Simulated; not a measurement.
# AlRu: symmetry broken, then relaxed and further scans

Aim: for AlRu, disturb the structure and relax it again.

Computed with an electronic-structure code (DFT LDA, scalar-relativistic, plane waves, PAW, unless a step's input says otherwise).

1 further run of the same task is left out (set aside as unsound or not needed).

### Step 1. The structure to begin with

Symmetry: Pm-3m, No. 221, cubic system. Conventional cell: a = 2.954 Å, b = 2.954 Å, c = 2.954 Å, α = 90.00°, β = 90.00°, γ = 90.00°. Al (site symmetry m-3m) is surrounded by 8 Ru at 2.56 Å. Ru (site symmetry m-3m) is surrounded by 8 Al at 2.56 Å.

As a file:

```
CELL_PARAMETERS angstrom
2.95376 0.00000 0.00000
0.00000 2.95376 0.00000
0.00000 0.00000 5.90751
ATOMIC_POSITIONS crystal
Al 0.00000 0.00000 0.50000
Al 0.00000 0.00000 0.00000
Ru 0.50000 0.50000 0.25000
Ru 0.50000 0.50000 0.75000
```

It is built from the cell relaxed beforehand with the same method (12.89 Å³/atom).

### Step 2. The reference: the undisturbed cell on the scan's mesh

File input.yaml:

```yaml
crystal:
  lattice:
    - [2.9537571766, 0.0, 0.0]
    - [0.0, 2.9537571766, 0.0]
    - [0.0, 0.0, 5.9075143532]
  atoms:
    - { symbol: Al, position: [0.0, 0.0, 0.5] }
    - { symbol: Al, position: [0.0, 0.0, 0.0] }
    - { symbol: Ru, position: [0.5, 0.5, 0.25] }
    - { symbol: Ru, position: [0.5, 0.5, 0.75] }
basis:
  ecutwfc: 420
kpoints:
  mp_grid: { grid: [12, 12, 6] }
hamiltonian:
  xc: lda
scf:
  occupations: { method: gaussian, width: 0.15 }
output:
  forces: true
  stress: true
  eigenvalues: true
```

Started as:

```
dft run input.yaml --threads 1 --pin off --max-ram 2560MiB --backend cpu --events-out ev --progress --plain --runs-dir out
```

The log of the run (excerpt; [...] marks lines left out):

```text
Warning: RAYON_NUM_THREADS=1 ignored (pool sized by the plan → 1); use --threads N
[...]
Pseudopotentials: kind: paw
Pseudopotential: Al, paw, valence charge 3, recommended cutoff 420 eV (normal), Al.paw
Pseudopotential: Ru, paw, valence charge 16, recommended cutoff 420 eV (normal), Ru.paw
Functional definition: SPW92
[...]
Crystal: 4 atoms, lattice volume = 51.541 Å³
Basis set: ecut = 420 eV, 983 PW (Γ)
Bands: 23, of which v1, the nominal top of the filled ones, is band 19 counted from 1 (18 counted from 0)
Symmetry: 32 space group operations
Space group: Pm-3m (ITA 221), of the structure as read, at distance tolerance 3.7e-5 Å
k-points: 112 of 864
[...]
SCF converged after 6 iterations
Free energy (F): -12544.955532 eV
[...]
E sigma→0 (E₀):  -12544.940510 eV
Entropy (-TS):   -0.030045 eV (-7.511 meV/atom)
Fermi energy:    16.578339 eV
[...]
--- Forces (eV/Å), atoms counted from 1 ---
  atom   1  Al     0.00000000     0.00000000     0.00000000
  atom   2  Al     0.00000000     0.00000000     0.00000000
  atom   3  Ru     0.00000000     0.00000000     0.00000000
  atom   4  Ru     0.00000000     0.00000000     0.00000000
[...]
--- Stress (GPa, compression-positive) ---
       -0.087115       0.000000       0.000000
        0.000000      -0.087115       0.000000
        0.000000       0.000000      -0.087123
  P = ⅓ Tr σ = -0.0871 GPa (-0.871 kbar)
--- Band table (eV; the first three rows and the last of 112) ---
[... band rows left out ...]
[...]
```

Run time: 6.2 s. Hardware: 1 thread of Intel Xeon Platinum 8259CL at 2.50GHz (Skylake/Cascade Lake), shared host; peak memory 0.43 GiB.

The cell is repeated 2 times, 4 atoms in all. Reference values: F = -12544.9555 eV; pressure -0.09 GPa; largest force 0.000 eV/Å; gap on the mesh none (metal).

### Step 3. The disturbance

All atoms moved at random, sigma 0.4 Å a component, cell strained at random, sigma 0.06. Displacements in the unstrained cell, with the mean shift removed:

| atom | ux (Å) | uy (Å) | uz (Å) |
| --- | --- | --- | --- |
| Al1 | -0.445 | 0.259 | 0.301 |
| Al2 | 0.169 | 0.133 | -0.161 |
| Ru3 | -0.236 | -0.253 | -0.010 |
| Ru4 | 0.512 | -0.139 | -0.130 |

Strain (xx, yy, zz, yz, xz, xy; engineering shear): (-0.0127, -0.0262, -0.0133, 0.1394, 0.0726, 0.1577).

### Step 4. Single point of the disturbed structure

File input.yaml:

```yaml
crystal:
  lattice:
    - [2.9162282909, 0.2329730961, 0.1071632212]
    - [0.2329730961, 2.8762629416, 0.205849938]
    - [0.2143264425, 0.411699876, 5.8287987384]
  atoms:
    - { symbol: Al, position: [-0.1505913465, 0.0876345872, 0.5510249358] }
    - { symbol: Al, position: [0.0572276126, 0.0449925094, -0.0273313548] }
    - { symbol: Ru, position: [0.4200654941, 0.4145012864, 0.2483437543] }
    - { symbol: Ru, position: [0.6732982398, 0.452871617, 0.7279626647] }
basis:
  ecutwfc: 420
kpoints:
  mp_grid: { grid: [12, 12, 6] }
hamiltonian:
  xc: lda
scf:
  occupations: { method: gaussian, width: 0.15 }
output:
  forces: true
  stress: true
  eigenvalues: true
  write_density: true
  write_potential: true
  elf: true
  volumetric_format: npy
```

Started as:

```
dft run input.yaml --threads 1 --pin off --max-ram 2560MiB --backend cpu --events-out ev --progress --plain --runs-dir out
```

The log of the run (excerpt; [...] marks lines left out):

```text
Warning: RAYON_NUM_THREADS=1 ignored (pool sized by the plan → 1); use --threads N
[...]
[... 4 set-up lines as earlier in the session ...]
[...]
Crystal: 4 atoms, lattice volume = 48.282 Å³
Basis set: ecut = 420 eV, 943 PW (Γ)
[...]
  atom   1  Al    11.98394210   -21.57101942   -26.09501979
  atom   2  Al     2.92398657    -3.83345044     4.82547584
  atom   3  Ru    -0.22013633     1.14257596    -0.85414956
  atom   4  Ru   -14.68778969    24.26190722    22.12372498
[...]
--- Stress (GPa, compression-positive) ---
       31.542671     -39.209895      -9.789101
      -39.209891     127.404781      51.319504
       -9.789104      51.319520     125.048661
  P = ⅓ Tr σ = 94.6654 GPa (946.654 kbar)
--- Band table (eV; the first three rows and the last of 436) ---
[... band rows left out ...]
[...]
```

Wall time 49 s (1 thread of Intel Xeon Platinum 8259CL at 2.50GHz (Skylake/Cascade Lake), shared host); peak memory 0.72 GiB.

Density in a lattice plane of the grid's cell (edges 2.93 and 5.85 Å, at 0.045 of the third edge), which holds Al.

Ten even steps from ' ' (0.07 e/Å³) to '@' (0.66 e/Å³):
```
      ..::::::::----::  
..    ..::::----======::
==--::::::----==++****++
**==--::::--==++**%%%%##
**==--::::--==**%%@@@@%%
**==--::::--++##@@@@@@%%
==--::::::--==****++====
..::::::::::====--..    
  ..::::::::----..      
  ..::::::::----::..    
::::::::::--------::....
::::------========----::
::::--==++****++==--::::
::::--==**%%%%##++--::::
::::--==**%%%%##++--::::
::::--==++****++==--::::
::----====++====----::::
::::--====----------::::
    ..::----::::::::::..
      ..::::::::::::..  
```
Columns run along the first of these edges and rows up along the second, over one cell in 12 and 20 even steps from the bottom left corner. Atoms in the plane (fractional): Al at (0.85, 0.55), Al at (0.06, 0.97).

ELF in the same plane.

Ten even steps from ' ' (0.01) to '@' (0.56):
```
  ..  ..++##########--  
      ::**********%%##--
**====++****++==++**%%%%
@@@@####**++======++##@@
@@@@##**++++++++++**##@@
@@%%##++==++**########%%
==****++++**##%%**--::--
  ::++++++**##**::      
  ..++****####++        
  --####**####**::      
--##%%##****####**--....
%%%%%%**++++++**########
####**++======++++****##
**++++==============++**
****++==============++++
####****++========++++**
%%%%@@%%##++++++++**####
==++%%@@@@##****##%%##**
    ::++%%%%####%%%%++..
  ..  ..**%%####%%##::  
```
Columns run along the first of these edges and rows up along the second, over one cell in 12 and 20 even steps from the bottom left corner. Atoms in the plane (fractional): Al at (0.85, 0.55), Al at (0.06, 0.97).

Both are smooth fields of the valence electrons: close to the nuclei they are not physical.

The highest ELF values outside the cores: 0.57 on the Al–Al line, 1.3 Å from Al; 0.55 on the Al–Ru line, 1.0 Å from Al; 0.55 beside Al, off the lines to its neighbours, 1.0 Å from Al.

(Part 1 of 3 ends here.)
